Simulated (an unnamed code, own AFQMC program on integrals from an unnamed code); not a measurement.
# CHAlGa (doublet): AFQMC on the coupled-cluster ladder at distance C2–Ga3 = 3.482 Å, cc-pVDZ, part 2 of 2

unnamed code, Gaussian basis, and an in-house AFQMC program on its integrals; all values are calculated; cc-pVDZ, frozen cores. The steps go on from the part before.

**12. CCSDT(Q) on UHF**

Input file in.yaml:

```yaml
crystal:
  periodic: [false, false, false]
  atoms:
    - {symbol: Al, position_ang: [0.000000, 0.210577, 3.190200]}
    - {symbol: C, position_ang: [0.000000, 1.190227, 1.603642]}
    - {symbol: Ga, position_ang: [0.000000, -0.319608, -1.533988]}
    - {symbol: H, position_ang: [0.000000, 2.288674, 1.604133]}
basis:
  gaussian: {orbitals: cc-pVDZ}
magnetization: {spin_polarized: true, initial_magnetization: 1}
correlation: {method: ccsdt_q, electrons: outside_noble_gas}
```

Launch:

```
$ dft run in.yaml --threads 1 --pin off --events-out ev --progress --plain --max-ram 1382MiB
```

What it wrote, shortened:

```text
Functional definition: HF
  name "HF"
  cite "Fock, Z. Phys. 61, 126 (1930) doi:10.1007/BF01340294"
  parent pbe
[...]
1228 factors; integrals over basis functions are off by at most 2.3e-7 eV
[...]
mean field -59958.98722506 eV, -2203.4521388599 hartree, gradient 5.0e-8 eV, S^2 1.847570; 42 other end points of the search recorded, 0 dependent functions left out
determinant -59958.98722506 eV, -2203.4521388599 hartree, with singles and doubles -59964.82661438 eV, -2203.6667324591 hartree
determinant -59958.98662013 eV, -2203.4521166288 hartree, with singles and doubles -59964.62519044 eV, -2203.6593302660 hartree
determinant -59958.98434470 eV, -2203.4520330083 hartree, with singles and doubles -59964.63680326 eV, -2203.6597570291 hartree
determinant -59958.42636989 eV, -2203.4315278125 hartree, with singles and doubles -59964.18697633 eV, -2203.6432261943 hartree
[...]
determinant -59958.98434470 eV, -2203.4520330083 hartree, with singles and doubles -59964.60770912 eV, -2203.6586878391 hartree
determinant -59958.41501320 eV, -2203.4311104616 hartree, with singles and doubles -59964.66090255 eV, -2203.6606426617 hartree
determinant -59957.94997808 eV, -2203.4140207362 hartree, with singles and doubles -59964.77760060 eV, -2203.6649312360 hartree
20 core orbitals not correlated: weight in the atoms' cores, before any rotation towards them, 1.000 or more for the frozen orbitals, at most 0.000 for the correlated occupied ones
reference -59958.98722506 eV, -2203.4521388599 hartree; 6, 5 occupied and 38, 39 virtual orbitals, 1228 factors
second order -4.36491137 eV of doubles, -0.00000000 eV of singles
cycle   1  -5.17255578 eV  change   -8.1e-1 eV  update   1.1e-1
[...]
cycle  51  -6.22877222 eV  change    1.2e-7 eV  update   2.4e-7
perturbative correction -0.03964539 eV, -0.0014569411 hartree
Total energy: -59965.25564267 eV, -2203.6824989581 hartree
```

It took 3.2 min on 1 thread of Intel Xeon Platinum 8488C (Sapphire Rapids), shared host; peak memory 0.51 GiB.

From the report: ⟨S²⟩ of the determinant 1.848 (pure doublet: 0.75); correlation -6.2684 eV; T1 0.115; largest double amplitude 0.16. The determinant of CCSDT(Q) (⟨S²⟩ 1.85) is far from a pure spin state, so its energy mixes those of several spin states; high orders of coupled cluster remove much of that, low ones don't.

**13. Phaseless AFQMC, CISD trial on UHF**

It reads the integrals that the CCSD(T) run on this determinant wrote.

Launch:

```
$ afqmc ham --method phaseless --trial cisd --walkers 60 --populations 1 --least-time 40 --time-step 0.005 --steps-per-block 50 --equilibration-blocks 40 --max-blocks 300 --target-error 0.0008 --factor-cut 1e-05 --start spin_pure --seed 4966 --release-times 0.24,0.51,0.99,1.62,2.4 --release-step 0.03 --release-every 4 --taylor-order 6
```

What it wrote:

```text
orbitals 44  electrons 6 5  factors 323 of 683
reference energy -2203.45213682 Eh
CCSD correlation -0.21609450 Eh in 26 cycles, weight of the determinant in the CISD state 0.6963
energy of the start -2203.615011 Eh
 block  time / (1/Eh)  mean weight  energy / Eh
     1     0.250  1.0001  -2203.636208
     2     0.500  1.0002  -2203.644779
     3     0.750  0.9996  -2203.654484
     4     1.000  1.0016  -2203.664432
     5     1.250  0.9992  -2203.669846
     6     1.500  1.0022  -2203.668248
     7     1.750  1.0008  -2203.670871
     8     2.000  1.0010  -2203.673206
     9     2.250  0.9998  -2203.683369
    10     2.500  0.9999  -2203.681030
    13     3.250  0.9994  -2203.678032
    19     4.750  1.0001  -2203.672999
    25     6.250  1.0012  -2203.678516
    31     7.750  1.0015  -2203.687408
    37     9.250  1.0017  -2203.671763
    43    10.750  1.0014  -2203.675769
    49    12.250  1.0006  -2203.675281
    55    13.750  1.0015  -2203.681404
    61    15.250  0.9996  -2203.687272
    67    16.750  0.9992  -2203.676460
    73    18.250  1.0022  -2203.667870
    79    19.750  1.0019  -2203.674593
    85    21.250  1.0004  -2203.699829
    91    22.750  1.0006  -2203.687783
    97    24.250  1.0021  -2203.677807
   103    25.750  1.0013  -2203.692124
   109    27.250  1.0010  -2203.678142
   115    28.750  1.0040  -2203.675236
   121    30.250  1.0001  -2203.672454
   127    31.750  1.0007  -2203.670101
   133    33.250  0.9991  -2203.683351
   139    34.750  0.9991  -2203.674518
   145    36.250  1.0011  -2203.680612
   151    37.750  0.9989  -2203.676770
   157    39.250  1.0023  -2203.673422
   163    40.750  0.9996  -2203.673596
   169    42.250  0.9969  -2203.679393
   175    43.750  1.0004  -2203.681370
   181    45.250  0.9995  -2203.671837
   187    46.750  1.0005  -2203.664665
   193    48.250  0.9999  -2203.672189
   199    49.750  0.9985  -2203.676023
   205    51.250  1.0024  -2203.668038
   211    52.750  0.9985  -2203.671413
   217    54.250  0.9971  -2203.693543
   223    55.750  0.9993  -2203.672364
   229    57.250  0.9987  -2203.678021
   235    58.750  1.0025  -2203.684883
   241    60.250  1.0015  -2203.665356
   247    61.750  0.9988  -2203.676400
blocks merged  error / Eh  count
     1  0.000518  210
     2  0.000633  105
     4  0.000731  52
     8  0.000756  26
    16  0.000670  13
released: time / (1/Eh)  energy / Eh  error  mean overlap
  0.24  -2203.678841  0.001351  0.9998
  0.51  -2203.680272  0.001165  0.9949
  0.99  -2203.681663  0.001267  0.9907
  1.62  -2203.681616  0.001573  1.0178
  2.40  -2203.679291  0.003974  1.0386
energy -2203.678758 +/- 0.000756 Eh
```

Hardware: 1 thread of Intel Xeon Platinum 8488C (Sapphire Rapids), shared host.

Energy -59965.1538 ± 0.0206 eV. Caveats: constraint bias not in the error.

**14. All levels side by side**

On the ROHF determinant, counted from CCSDT(Q) (a yardstick, not exact):

| level | energy (eV) | from CCSDT(Q) (kJ/mol) | statistical error (kJ/mol) |
| --- | --- | --- | --- |
| HF | -59957.8836 | +712.4 |  |
| MP2 | -59963.6413 | +156.8 |  |
| CCSD | -59964.8192 | +43.2 |  |
| CCSD(T) | -59965.1664 | +9.7 |  |
| CCSDT(Q) | -59965.2668 | 0.0 |  |
| Phaseless AFQMC, CISD trial, step 0.005, 60 walkers | -59965.1291 | +13.3 | 2.1 |

On the UHF determinant, counted from CCSDT(Q) (a yardstick, not exact):

| level | energy (eV) | from CCSDT(Q) (kJ/mol) | statistical error (kJ/mol) |
| --- | --- | --- | --- |
| HF | -59958.9872 | +604.8 |  |
| MP2 | -59963.3521 | +183.7 |  |
| CCSD | -59964.8674 | +37.5 |  |
| CCSD(T) | -59965.0846 | +16.5 |  |
| CCSDT(Q) | -59965.2556 | 0.0 |  |
| Phaseless AFQMC, CISD trial, step 0.005, 60 walkers | -59965.1538 | +9.8 | 2.0 |

The functionals' totals stand on their own zeros and serve differences with other points: PBE -60009.328 eV; r2SCAN -60020.353 eV; PBE0 -60010.886 eV; B3LYP -60024.418 eV; wB97M-V -60018.523 eV; B2PLYP -60006.496 eV.

**15. Results**

This closing draws on all 2 parts.

| quantity | value |
| --- | --- |
| CCSD(T) on ROHF from CCSDT(Q) | +9.7 kJ/mol |
| Phaseless AFQMC, CISD trial on ROHF from CCSDT(Q) | +13.3 ± 2.1 kJ/mol |
| CCSD(T) on UHF from CCSDT(Q) | +16.5 kJ/mol |
| Phaseless AFQMC, CISD trial on UHF from CCSDT(Q) | +9.8 ± 2.0 kJ/mol |

**Reading.** On ROHF the phaseless walk with the CISD trial lies +13.3 kJ/mol from CCSDT(Q), 6 times its error bar. On UHF the phaseless walk with the CISD trial lies +9.8 kJ/mol from CCSDT(Q), 5 times its error bar. Error bars are statistical and leave out the constraint, the time step and what remains of the start.
